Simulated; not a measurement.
# CaC2: under pressure

Aim: for CaC2, put it under pressure.

Program: an electronic-structure code. Level of theory: DFT LDA, scalar-relativistic, plane waves, PAW. These are calculated values, not measurements.

2 further runs of the same task are left out: 2 set aside as unsound or not needed.

### 1 The system as given

The structure is tetragonal, space group I4/mmm (No. 139). The conventional cell has a = 3.758 Å, b = 3.758 Å, c = 6.277 Å, α = 90.00°, β = 90.00°, γ = 90.00°. Around Ca (site symmetry 4/mmm) lie 10 C at 2.51 to 2.73 Å. C (site symmetry 4mm) is surrounded by 1 C at 1.25 Å.

Structure file:

```cif
data_structure
_symmetry_space_group_name_H-M 'I4/mmm'
_symmetry_Int_Tables_number 139
_cell_length_a 3.7579
_cell_length_b 3.7579
_cell_length_c 6.2771
_cell_angle_alpha 90.000
_cell_angle_beta 90.000
_cell_angle_gamma 90.000
_cell_volume 88.64
loop_
_atom_site_label
_atom_site_type_symbol
_atom_site_symmetry_multiplicity
_atom_site_Wyckoff_symbol
_atom_site_fract_x
_atom_site_fract_y
_atom_site_fract_z
_atom_site_occupancy
Ca1 Ca 2 a 0.00000 0.00000 0.00000 1
C1 C 4 e 0.50000 0.50000 0.09968 1
```

It goes back to an entry of the Materials Project, which need not be the stable form.

This cell was relaxed beforehand with the same method: volume 14.77 Å³/atom, gap on the mesh 0.87 eV.

### 2 Relaxing at 1 GPa

At a set pressure the run lowers the enthalpy E + PV, so the energy alone may rise along the way.

input.yaml

```yaml
crystal:
  lattice:
    - [-1.8789553324, 1.8789553324, 3.1385490914]
    - [1.8789553324, -1.8789553324, 3.1385490914]
    - [1.8789553324, 1.8789553324, -3.1385490914]
  atoms:
    - { symbol: Ca, position: [0.0, 0.0, 0.0] }
    - { symbol: C, position: [0.5996822185, 0.5996822185, 0.0] }
    - { symbol: C, position: [0.4003177815, 0.4003177815, 0.0] }
basis:
  ecutwfc: 420
kpoints:
  mp_grid: { grid: [10, 10, 10] }
hamiltonian:
  xc: lda
scf:
  occupations: { method: fixed }
output:
  forces: true
  stress: true
  eigenvalues: true
relax:
  adjacent_minimum: "off"
  f_tol: 0.001
  max_steps: 60
  cell: { stress_tol: 0.02, p_target: 1.0 }
```

What it wrote:

```text
Warning: RAYON_NUM_THREADS=1 ignored (pool sized by the plan → 1); use --threads N
Engine: dft, x86_64-unknown-linux-gnu
Pseudopotentials: kind: paw
Pseudopotential: Ca, paw, valence charge 10, recommended cutoff 420 eV (normal), Ca.paw
Pseudopotential: C, paw, valence charge 4, recommended cutoff 420 eV (normal), C.paw
Functional definition: SPW92
  exchange = slater_x
  correlation = pw_c
Crystal: 3 atoms, lattice volume = 44.322 Å³
Basis set: ecut = 420 eV, 855 PW (Γ)
Bands: 13, of which v1, the nominal top of the filled ones, is band 9 counted from 1 (8 counted from 0)
Symmetry: 16 space group operations
Space group: I4/mmm (ITA 139), of the structure as read, at distance tolerance 3.5e-5 Å
k-points: 102 of 1000
Non-local potential: Ca, projectors of the file, l = 0: 3, l = 1: 2, l = 2: 2
Non-local potential: C, projectors of the file, l = 0: 2, l = 1: 2, l = 2: 1
PAW form: soft (Blöchl's): semilocal exchange-correlation on the pseudo side does not see the compensation charge
PAW frozen core: Ca, regenerated for the run's functional, and the local potential with it (the file was generated under x = pbe(κ = 0.804, μ = 0.2195149727645171), c = pbe(β = 0.06672455060314922))
PAW frozen core: C, regenerated for the run's functional, and the local potential with it (the file was generated under x = pbe(κ = 0.804, μ = 0.2195149727645171), c = pbe(β = 0.06672455060314922))
PAW one-centre angular grid: Ca, 110 points (default); XC on 64 Gauss nodes
PAW one-centre angular grid: C, 110 points (default); XC on 64 Gauss nodes
Initial density: superposition of atomic densities (neutral atoms: chi_scale 0, normalization atom), corrected by the library's trained network
Initial wavefunctions: pseudopotential atomic-orbital guess
Functional: x = slater, c = lda
SCF iter   1: F=—  HF=-2258.339796 eV  |F-HF|=—  |Δ(HF+E_count)|=         —  Δρ=7.15e-3  dr2=2.27e-2  ethr=1.77e-3  ⟨swp⟩=4.2  Hψ=7184  notcnv=0  defer=70
preconditioner: auto → none  [insulator: Δε(μ)=0.778 eV  Ē_g=15.351 eV  n_scr=10 (ndim 8)  ℏωp=22.3 eV  f_vac=0.000  ε∞_Penn≈3.1]
SCF iter   2: F=—  HF=-2258.331128 eV  |F-HF|=—  |Δ(HF+E_count)|=   8.67e-3  Δρ=3.03e-3  dr2=1.67e-3  ethr=1.26e-4  ⟨swp⟩=2.1  Hψ=2692  notcnv=0  defer=198
SCF iter   3: F=—  HF=-2258.330543 eV  |F-HF|=—  |Δ(HF+E_count)|=   5.85e-4  Δρ=1.11e-3  dr2=2.83e-4  ethr=9.27e-6  ⟨swp⟩=2.8  Hψ=2272  notcnv=0  defer=201
SCF iter   4: F=—  HF=-2258.330444 eV  |F-HF|=—  |Δ(HF+E_count)|=   9.90e-5  Δρ=1.83e-4  dr2=1.12e-5  ethr=1.57e-6  ⟨swp⟩=2.0  Hψ=1882  notcnv=0  defer=54
SCF iter   5: F=—  HF=-2258.330440 eV  |F-HF|=—  |Δ(HF+E_count)|=   3.80e-6  Δρ=2.37e-5  dr2=1.38e-7  ethr=6.21e-8  ⟨swp⟩=2.0  Hψ=1772  notcnv=0  defer=4
SCF iter   6: F=-2258.330440 eV  HF=-2258.330440 eV  |F-HF|=2.83e-9  |Δ(HF+E_count)|=   5.79e-8  Δρ=4.41e-6  dr2=4.79e-9  ethr=5.56e-10  ⟨swp⟩=7.0  Hψ=7346  notcnv=0
SCF 1 converged in 6 iterations: F = -2258.330440 eV  dr2 = 4.79e-9
relax step   1: F+E_penalty+E_count = -2258.33044005 eV  Δ(F+E_penalty+E_count) = +0.000e0 eV  max|allowed force component| = 7.810e-4 eV/Å  Δτ_max = 0.0000 Å  P = +0.001 GPa  Ω = 44.322 Å³  (6 SCF iters, dr2 threshold 1.00e-7 eV, accepted)
Crystal: 3 atoms, lattice volume = 43.271 Å³
Basis set: ecut = 420 eV, 831 PW (Γ)
Initial density: handed on by an earlier stage of this run
Initial wavefunctions: those handed on with the density
iter 1 solved again at ethr=1.13e-5 eV; its pass at ethr=3.10e-3 eV (dr2=2.04e-3 eV) is discarded
SCF iter   1: F=—  HF=-2258.327536 eV  |F-HF|=—  |Δ(HF+E_count)|=         —  Δρ=2.02e-3  dr2=2.01e-3  ethr=1.13e-5  ⟨swp⟩=1.6  Hψ=8212  notcnv=0  defer=87
preconditioner: auto → none  [insulator: Δε(μ)=0.783 eV  Ē_g=15.432 eV  n_scr=10 (ndim 8)  ℏωp=22.6 eV  f_vac=0.000  ε∞_Penn≈3.1]
SCF iter   2: F=—  HF=-2258.326847 eV  |F-HF|=—  |Δ(HF+E_count)|=   6.90e-4  Δρ=6.12e-4  dr2=1.56e-4  ethr=1.12e-5  ⟨swp⟩=2.1  Hψ=2049  notcnv=0  defer=200
SCF iter   3: F=—  HF=-2258.326797 eV  |F-HF|=—  |Δ(HF+E_count)|=   4.95e-5  Δρ=2.99e-4  dr2=2.52e-5  ethr=8.65e-7  ⟨swp⟩=2.2  Hψ=1984  notcnv=0  defer=201
SCF iter   4: F=—  HF=-2258.326792 eV  |F-HF|=—  |Δ(HF+E_count)|=   5.74e-6  Δρ=5.59e-5  dr2=6.47e-7  ethr=1.40e-7  ⟨swp⟩=2.1  Hψ=1732  notcnv=0  defer=201
SCF iter   5: F=-2258.326792 eV  HF=-2258.326792 eV  |F-HF|=2.28e-9  |Δ(HF+E_count)|=   1.27e-8  Δρ=9.79e-6  dr2=1.20e-8  ethr=1.67e-9  ⟨swp⟩=7.4  Hψ=7920  notcnv=0
SCF 2 converged in 5 iterations: F = -2258.326792 eV  dr2 = 1.20e-8
relax step   2: F+E_penalty+E_count = -2258.32679163 eV  Δ(F+E_penalty+E_count) = +3.648e-3 eV  max|allowed force component| = 6.653e-2 eV/Å  Δτ_max = 0.0032 Å  P = +1.661 GPa  Ω = 43.271 Å³  energy of the carried Pulay correction = +1.930e-3 eV  (5 SCF iters, dr2 threshold 3.00e-7 eV, accepted)
Crystal: 3 atoms, lattice volume = 43.706 Å³
iter 1 solved again at ethr=1.88e-6 eV; its pass at ethr=3.10e-3 eV (dr2=3.38e-4 eV) is discarded
SCF iter   1: F=—  HF=-2258.329806 eV  |F-HF|=—  |Δ(HF+E_count)|=         —  Δρ=7.94e-4  dr2=3.03e-4  ethr=1.88e-6  ⟨swp⟩=2.8  Hψ=8061  notcnv=0  defer=161
preconditioner: auto → none  [insulator: Δε(μ)=0.792 eV  Ē_g=15.402 eV  n_scr=10 (ndim 8)  ℏωp=22.5 eV  f_vac=0.000  ε∞_Penn≈3.1]
SCF iter   2: F=—  HF=-2258.329703 eV  |F-HF|=—  |Δ(HF+E_count)|=   1.03e-4  Δρ=2.62e-4  dr2=2.61e-5  ethr=1.68e-6  ⟨swp⟩=2.0  Hψ=2026  notcnv=0  defer=160
SCF iter   3: F=—  HF=-2258.329695 eV  |F-HF|=—  |Δ(HF+E_count)|=   7.87e-6  Δρ=1.25e-4  dr2=4.39e-6  ethr=1.45e-7  ⟨swp⟩=2.1  Hψ=1784  notcnv=0  defer=10
SCF iter   4: F=-2258.329694 eV  HF=-2258.329694 eV  |F-HF|=2.24e-8  |Δ(HF+E_count)|=   1.00e-6  Δρ=2.14e-5  dr2=9.98e-8  ethr=1.67e-9  ⟨swp⟩=5.3  Hψ=8424  notcnv=0
SCF 3 converged in 4 iterations: F = -2258.329694 eV  dr2 = 9.98e-8
relax step   3: F+E_penalty+E_count = -2258.32969407 eV  Δ(F+E_penalty+E_count) = -2.902e-3 eV  max|allowed force component| = 8.162e-3 eV/Å  Δτ_max = 0.0017 Å  P = +0.978 GPa  Ω = 43.706 Å³  energy of the carried Pulay correction = +1.126e-3 eV  (4 SCF iters, dr2 threshold 3.00e-7 eV, accepted)
Crystal: 3 atoms, lattice volume = 43.697 Å³
iter 1 solved again at ethr=6.51e-9 eV; its pass at ethr=3.10e-3 eV (dr2=1.17e-6 eV) is discarded
SCF iter   1: F=—  HF=-2258.329655 eV  |F-HF|=—  |Δ(HF+E_count)|=         —  Δρ=5.07e-5  dr2=1.20e-6  ethr=6.51e-9  ⟨swp⟩=2.1  Hψ=7545  notcnv=0
preconditioner: auto → none  [insulator: Δε(μ)=0.802 eV  Ē_g=15.408 eV  n_scr=10 (ndim 8)  ℏωp=22.5 eV  f_vac=0.000  ε∞_Penn≈3.1]
SCF iter   2: F=—  HF=-2258.329655 eV  |F-HF|=—  |Δ(HF+E_count)|=   3.73e-7  Δρ=1.58e-5  dr2=9.15e-8  ethr=6.51e-9  ⟨swp⟩=2.0  Hψ=1828  notcnv=0
SCF iter   3: F=—  HF=-2258.329655 eV  |F-HF|=—  |Δ(HF+E_count)|=   2.48e-8  Δρ=7.76e-6  dr2=7.27e-9  ethr=5.08e-10  ⟨swp⟩=2.3  Hψ=1885  notcnv=0
SCF iter   4: F=-2258.329655 eV  HF=-2258.329655 eV  |F-HF|=6.37e-11  |Δ(HF+E_count)|=  3.60e-10  Δρ=2.03e-6  dr2=4.46e-10  ethr=2.31e-11  ⟨swp⟩=5.3  Hψ=6278  notcnv=0
SCF 4 converged in 4 iterations: F = -2258.329655 eV  dr2 = 4.46e-10
relax step   4: F+E_penalty+E_count = -2258.32965498 eV  Δ(F+E_penalty+E_count) = +3.909e-5 eV  max|allowed force component| = 1.578e-3 eV/Å  Δτ_max = 0.0001 Å  P = +0.998 GPa  Ω = 43.697 Å³  energy of the carried Pulay correction = +1.143e-3 eV  (4 SCF iters, dr2 threshold 4.16e-9 eV, accepted)
iter 1 solved again at ethr=1.37e-10 eV; its pass at ethr=3.10e-3 eV (dr2=2.46e-8 eV) is discarded
SCF iter   1: F=—  HF=-2258.329652 eV  |F-HF|=—  |Δ(HF+E_count)|=         —  Δρ=8.69e-6  dr2=2.81e-8  ethr=1.37e-10  ⟨swp⟩=2.7  Hψ=7910  notcnv=0
SCF iter   2: F=—  HF=-2258.329652 eV  |F-HF|=—  |Δ(HF+E_count)|=   8.33e-9  Δρ=3.41e-6  dr2=2.75e-9  ethr=1.37e-10  ⟨swp⟩=2.0  Hψ=1772  notcnv=0
SCF iter   3: F=—  HF=-2258.329652 eV  |F-HF|=—  |Δ(HF+E_count)|=  5.23e-10  Δρ=1.68e-6  dr2=4.38e-10  ethr=1.53e-11  ⟨swp⟩=2.2  Hψ=1850  notcnv=0
SCF iter   4: F=-2258.329652 eV  HF=-2258.329652 eV  |F-HF|=1.36e-12  |Δ(HF+E_count)|=  2.73e-11  Δρ=3.66e-7  dr2=1.44e-11  ethr=1.00e-12  ⟨swp⟩=5.3  Hψ=5294  notcnv=0
SCF 5 converged in 4 iterations: F = -2258.329652 eV  dr2 = 1.44e-11
relax step   5: F+E_penalty+E_count = -2258.32965214 eV  Δ(F+E_penalty+E_count) = +2.833e-6 eV  max|allowed force component| = 6.796e-4 eV/Å  Δτ_max = 0.0000 Å  P = +0.999 GPa  Ω = 43.697 Å³  energy of the carried Pulay correction = +1.144e-3 eV  (4 SCF iters, dr2 threshold 1.56e-10 eV, accepted)
Initial wavefunctions: pseudopotential atomic-orbital guess (no wavefunctions were taken with the density)
iter 1 solved again at ethr=1.16e-6 eV; its pass at ethr=3.10e-3 eV (dr2=2.08e-4 eV) is discarded
SCF iter   1: F=—  HF=-2258.328623 eV  |F-HF|=—  |Δ(HF+E_count)|=         —  Δρ=5.53e-5  dr2=2.12e-7  ethr=1.16e-6  ⟨swp⟩=3.0  Hψ=10663  notcnv=0  defer=191
eigensolver tolerance schedule: the retry pair's looser diagonalisation over-reported the residual by 978.57 of it (diagonalisation noise at 0.57 of the residual, at the tolerance the schedule requests for it); recorded, not acted on — ethr = c·dr2/N_el stays at c = 1.0e-1
SCF iter   2: F=—  HF=-2258.328624 eV  |F-HF|=—  |Δ(HF+E_count)|=   1.60e-6  Δρ=2.68e-5  dr2=4.28e-8  ethr=1.18e-9  ⟨swp⟩=2.5  Hψ=2230  notcnv=0  defer=57
SCF iter   3: F=—  HF=-2258.328624 eV  |F-HF|=—  |Δ(HF+E_count)|=   3.35e-8  Δρ=7.41e-6  dr2=8.63e-9  ethr=2.38e-10  ⟨swp⟩=2.1  Hψ=1744  notcnv=0  defer=57
SCF iter   4: F=—  HF=-2258.328624 eV  |F-HF|=—  |Δ(HF+E_count)|=  1.09e-10  Δρ=6.75e-7  dr2=6.81e-11  ethr=4.80e-11  ⟨swp⟩=2.0  Hψ=1801  notcnv=0  defer=57
SCF iter   5: F=-2258.328624 eV  HF=-2258.328624 eV  |F-HF|=1.82e-12  |Δ(HF+E_count)|=  9.09e-13  Δρ=1.10e-7  dr2=2.87e-12  ethr=1.00e-12  ⟨swp⟩=8.7  Hψ=8644  notcnv=0
SCF 6 converged in 5 iterations: F = -2258.328624 eV  dr2 = 2.87e-12
relax step   6: F+E_penalty+E_count = -2258.32862441 eV  Δ(F+E_penalty+E_count) = +1.028e-3 eV  max|allowed force component| = 3.035e-4 eV/Å  Δτ_max = 0.0000 Å  P = +0.965 GPa  Ω = 43.697 Å³  stress off target by 3.65e-2 GPa  SCF on the basis re-selected at this cell (its energy is not comparable with the rows above)  (5 SCF iters)
basis re-selected at this cell: Δ(F+E_penalty+E_count) = +1.028e-3 eV, ΔP = -0.033 GPa vs the last step (what re-selecting the basis moved, of the pressure what is left beyond the Pulay correction that the steps carried, after the strain that the cell walked since its last selection, with what the two solves' SCF thresholds leave and, on support functions, any second-order correction that the steps lacked; it is no measure of the basis error at this ecutwfc). This SCF's stress stands 3.65e-2 GPa from its target on what of the cell is left free (relax.cell.stress_tol is 2.00e-2 GPa) and its largest allowed force component is 3.04e-4 eV/Å (relax.f_tol is 1.00e-3 eV/Å): not within both, so this SCF does not close the relaxation
Crystal: 3 atoms, lattice volume = 43.676 Å³
iter 1 solved again at ethr=5.80e-9 eV; its pass at ethr=3.10e-3 eV (dr2=1.04e-6 eV) is discarded
SCF iter   1: F=—  HF=-2258.328535 eV  |F-HF|=—  |Δ(HF+E_count)|=         —  Δρ=4.15e-5  dr2=9.08e-7  ethr=5.80e-9  ⟨swp⟩=2.2  Hψ=7581  notcnv=0
preconditioner: auto → none  [insulator: Δε(μ)=0.800 eV  Ē_g=15.409 eV  n_scr=10 (ndim 8)  ℏωp=22.5 eV  f_vac=0.000  ε∞_Penn≈3.1]
SCF iter   2: F=—  HF=-2258.328534 eV  |F-HF|=—  |Δ(HF+E_count)|=   3.10e-7  Δρ=1.20e-5  dr2=6.61e-8  ethr=5.05e-9  ⟨swp⟩=2.0  Hψ=1832  notcnv=0
SCF iter   3: F=—  HF=-2258.328534 eV  |F-HF|=—  |Δ(HF+E_count)|=   2.06e-8  Δρ=6.01e-6  dr2=1.03e-8  ethr=3.67e-10  ⟨swp⟩=2.6  Hψ=1975  notcnv=0
SCF iter   4: F=-2258.328534 eV  HF=-2258.328534 eV  |F-HF|=7.05e-11  |Δ(HF+E_count)|=   2.15e-9  Δρ=1.50e-6  dr2=5.47e-10  ethr=1.85e-11  ⟨swp⟩=5.8  Hψ=6279  notcnv=0
SCF 7 converged in 4 iterations: F = -2258.328534 eV  dr2 = 5.47e-10
relax step   7: F+E_penalty+E_count = -2258.32853418 eV  Δ(F+E_penalty+E_count) = +9.022e-5 eV  max|allowed force component| = 4.961e-4 eV/Å  Δτ_max = 0.0000 Å  P = +0.998 GPa  Ω = 43.676 Å³  energy of the carried Pulay correction = +3.850e-5 eV  (4 SCF iters, dr2 threshold 3.32e-9 eV, accepted)
iter 1 solved again at ethr=1.17e-6 eV; its pass at ethr=3.10e-3 eV (dr2=2.10e-4 eV) is discarded
SCF iter   1: F=—  HF=-2258.328493 eV  |F-HF|=—  |Δ(HF+E_count)|=         —  Δρ=2.59e-6  dr2=9.93e-10  ethr=1.17e-6  ⟨swp⟩=3.0  Hψ=10665  notcnv=0  defer=192
eigensolver tolerance schedule: the retry pair's looser diagonalisation over-reported the residual by 211477.04 of it (diagonalisation noise at an unbounded share of the residual, at the tolerance the schedule requests for it); recorded, not acted on — ethr = c·dr2/N_el stays at c = 1.0e-1
SCF iter   2: F=—  HF=-2258.328493 eV  |F-HF|=—  |Δ(HF+E_count)|=   3.36e-7  Δρ=1.70e-6  dr2=4.54e-10  ethr=5.52e-12  ⟨swp⟩=4.0  Hψ=3413  notcnv=0  defer=57
SCF iter   3: F=—  HF=-2258.328493 eV  |F-HF|=—  |Δ(HF+E_count)|=  4.55e-11  Δρ=7.10e-7  dr2=6.18e-11  ethr=2.52e-12  ⟨swp⟩=2.0  Hψ=1787  notcnv=0  defer=57
SCF iter   4: F=—  HF=-2258.328493 eV  |F-HF|=—  |Δ(HF+E_count)|=  1.55e-11  Δρ=2.35e-7  dr2=1.01e-11  ethr=1.00e-12  ⟨swp⟩=2.1  Hψ=2245  notcnv=0  defer=57
SCF iter   5: F=-2258.328493 eV  HF=-2258.328493 eV  |F-HF|=1.36e-12  |Δ(HF+E_count)|=  4.55e-13  Δρ=9.18e-8  dr2=2.59e-12  ethr=1.00e-12  ⟨swp⟩=8.4  Hψ=7961  notcnv=0
SCF 8 converged in 5 iterations: F = -2258.328493 eV  dr2 = 2.59e-12
relax step   8: F+E_penalty+E_count = -2258.32849288 eV  Δ(F+E_penalty+E_count) = +4.131e-5 eV  max|allowed force component| = 4.644e-4 eV/Å  Δτ_max = 0.0000 Å  P = +0.997 GPa  Ω = 43.676 Å³  stress off target by 4.50e-3 GPa  SCF on the basis re-selected at this cell (its energy is not comparable with the rows above)  (5 SCF iters)
basis re-selected at this cell: Δ(F+E_penalty+E_count) = +4.131e-5 eV, ΔP = -0.001 GPa vs the last step (what re-selecting the basis moved, of the pressure what is left beyond the Pulay correction that the steps carried, after the strain that the cell walked since its last selection, with what the two solves' SCF thresholds leave and, on support functions, any second-order correction that the steps lacked; it is no measure of the basis error at this ecutwfc). This SCF's stress stands 4.50e-3 GPa from its target on what of the cell is left free (relax.cell.stress_tol is 2.00e-2 GPa) and its largest allowed force component is 4.64e-4 eV/Å (relax.f_tol is 1.00e-3 eV/Å): within both
SCF converged after 5 iterations
Free energy (F): -2258.328493 eV
Harris-Foulkes:  -2258.328493 eV  (|F-HF|=1.36e-12)
Internal energy: -2258.328493 eV  (E = F + TS)
E sigma→0 (E₀):  -2258.328493 eV
Fermi energy:    5.575289 eV
--- Per-component energies (eV) ---
  E_band       = -136.889007
  E_kinetic    = 453.007372
  E_local      = -915.781007  (includes V_loc(G=0)·N_el)
  E_nonlocal   = 125.473143
  E_hartree    = 283.889223
  E_xc         = -229.706953
  E_vxc        = -287.379478  (∫ρ·V_xc dr)
  E_paw        = -999.044766  (= ΣΔE_a)
  E_vpaw       = -79.987460  (= ΣTr[D̂ρ^β])
  E_aug_tail   = 0.000010  (compensation charges beyond the density's cutoff)
  E_ewald      = -976.574345
  E_core_change = 0.408831  (= ΣΔE_core)
  E_smearing   = -0.000000  (= −TS)
  E_closure    = 0.000000  (closes the sum)
  Σ components = -2258.328493   (vs F -2258.328493, Δ=0.00e0)
--- Forces (eV/Å), atoms counted from 1 ---
  atom   1  Ca     0.00000000     0.00000000    -0.00000000
  atom   2  C      0.00000000     0.00000000    -0.00046445
  atom   3  C     -0.00000000    -0.00000000     0.00046445
  max |Σ_I F_I| component: 5.42e-20 eV/Å
--- Stress (GPa, compression-positive) ---
        0.998095       0.000000       0.000000
        0.000000       0.998095      -0.000000
       -0.000000       0.000000       0.995503
  P = ⅓ Tr σ = 0.9972 GPa (9.972 kbar)
--- Band table (eV; the first three rows and the last of 102) ---
  k-point 0: bands = ["-32.6623", "-13.9284", "-13.9284", "-13.8160", "-7.4159", "2.5782", "3.5293", "4.5618", "4.5618", "8.5304", "8.5304", "9.7759", "11.0324"]
  k-point 1: bands = ["-32.6594", "-13.9582", "-13.9402", "-13.8205", "-7.3246", "2.5324", "3.3730", "4.3159", "4.4494", "8.2368", "8.9978", "10.1579", "11.3105"]
  k-point 2: bands = ["-32.6521", "-14.0234", "-13.9711", "-13.8326", "-7.1342", "2.3591", "3.0612", "4.0940", "4.2228", "7.5951", "10.1935", "11.1068", "11.6531"]
  k-point 101: bands = ["-32.6481", "-13.9862", "-13.9667", "-13.9667", "-7.0842", "0.9087", "3.8748", "3.8748", "5.5587", "8.5600", "11.9336", "12.0870", "12.3458"]
--- Relaxed structure (6 steps of the walk, 6 accepted, 2 SCFs on fresh bases) ---
  F+E_penalty+E_count = -2258.32849288 eV   max|allowed force component| = 4.644e-4 eV/Å   (the final SCF, on the basis selected at the relaxed cell)
  cell:  # Å, volume = 43.6755 Å³
    - [-1.8678237408519984, 1.8678237408519984, 3.129724520803354]
    - [1.8678237408519984, -1.8678237408519984, 3.129724520803354]
    - [1.8678237408519984, 1.8678237408519984, -3.129724520803354]
  atoms:
    - { symbol: Ca, position: [-7.196811202350331e-22, -7.196811202352778e-22, -1.999284610597703e-34] }
    - { symbol: C, position: [0.599914047997192, 0.599914047997192, 2.18998442190247e-34] }
    - { symbol: C, position: [0.4000859520028081, 0.4000859520028081, 2.7812600415414976e-34] }
```

Wall time 29 s (1 thread of an x86-64 CPU, shared host); peak memory 0.41 GiB.

Relaxation path:

```csv
step,energy from step 1 (eV/cell),largest force component (eV/Å),pressure (GPa),volume (Å³)
1,0.0000,0.0008,0.00,44.32
2,0.0036,0.0665,1.66,43.27
3,0.0007,0.0082,0.98,43.71
4,0.0008,0.0016,1.00,43.70
5,0.0008,0.0007,1.00,43.70
6,0.0018,0.0003,0.97,43.70
7,0.0019,0.0005,1.00,43.68
8,0.0019,0.0005,1.00,43.68
```

Step 1 is the start. Steps 6, 8 each repeat the geometry before them on a plane-wave basis chosen anew, so the energy can jump there without any move.

Lengths and angles in the start's conventional setting:

«Before» is this run's own start.

|  | before | after | change |
| --- | --- | --- | --- |
| a (Å) | 3.758 | 3.736 | -0.6 % |
| b (Å) | 3.758 | 3.736 | -0.6 % |
| c (Å) | 6.277 | 6.259 | -0.3 % |
| volume (Å³/atom) | 14.77 | 14.56 | -1.5 % |
| shortest distance (Å) | 1.251 | 1.251 | 0.0 % |
| space group (0.01 Å) | I4/mmm | I4/mmm | same |

The run keeps the 16 symmetry operations of the start, so it could not have lowered the symmetry.

[end of part 1 of 2]
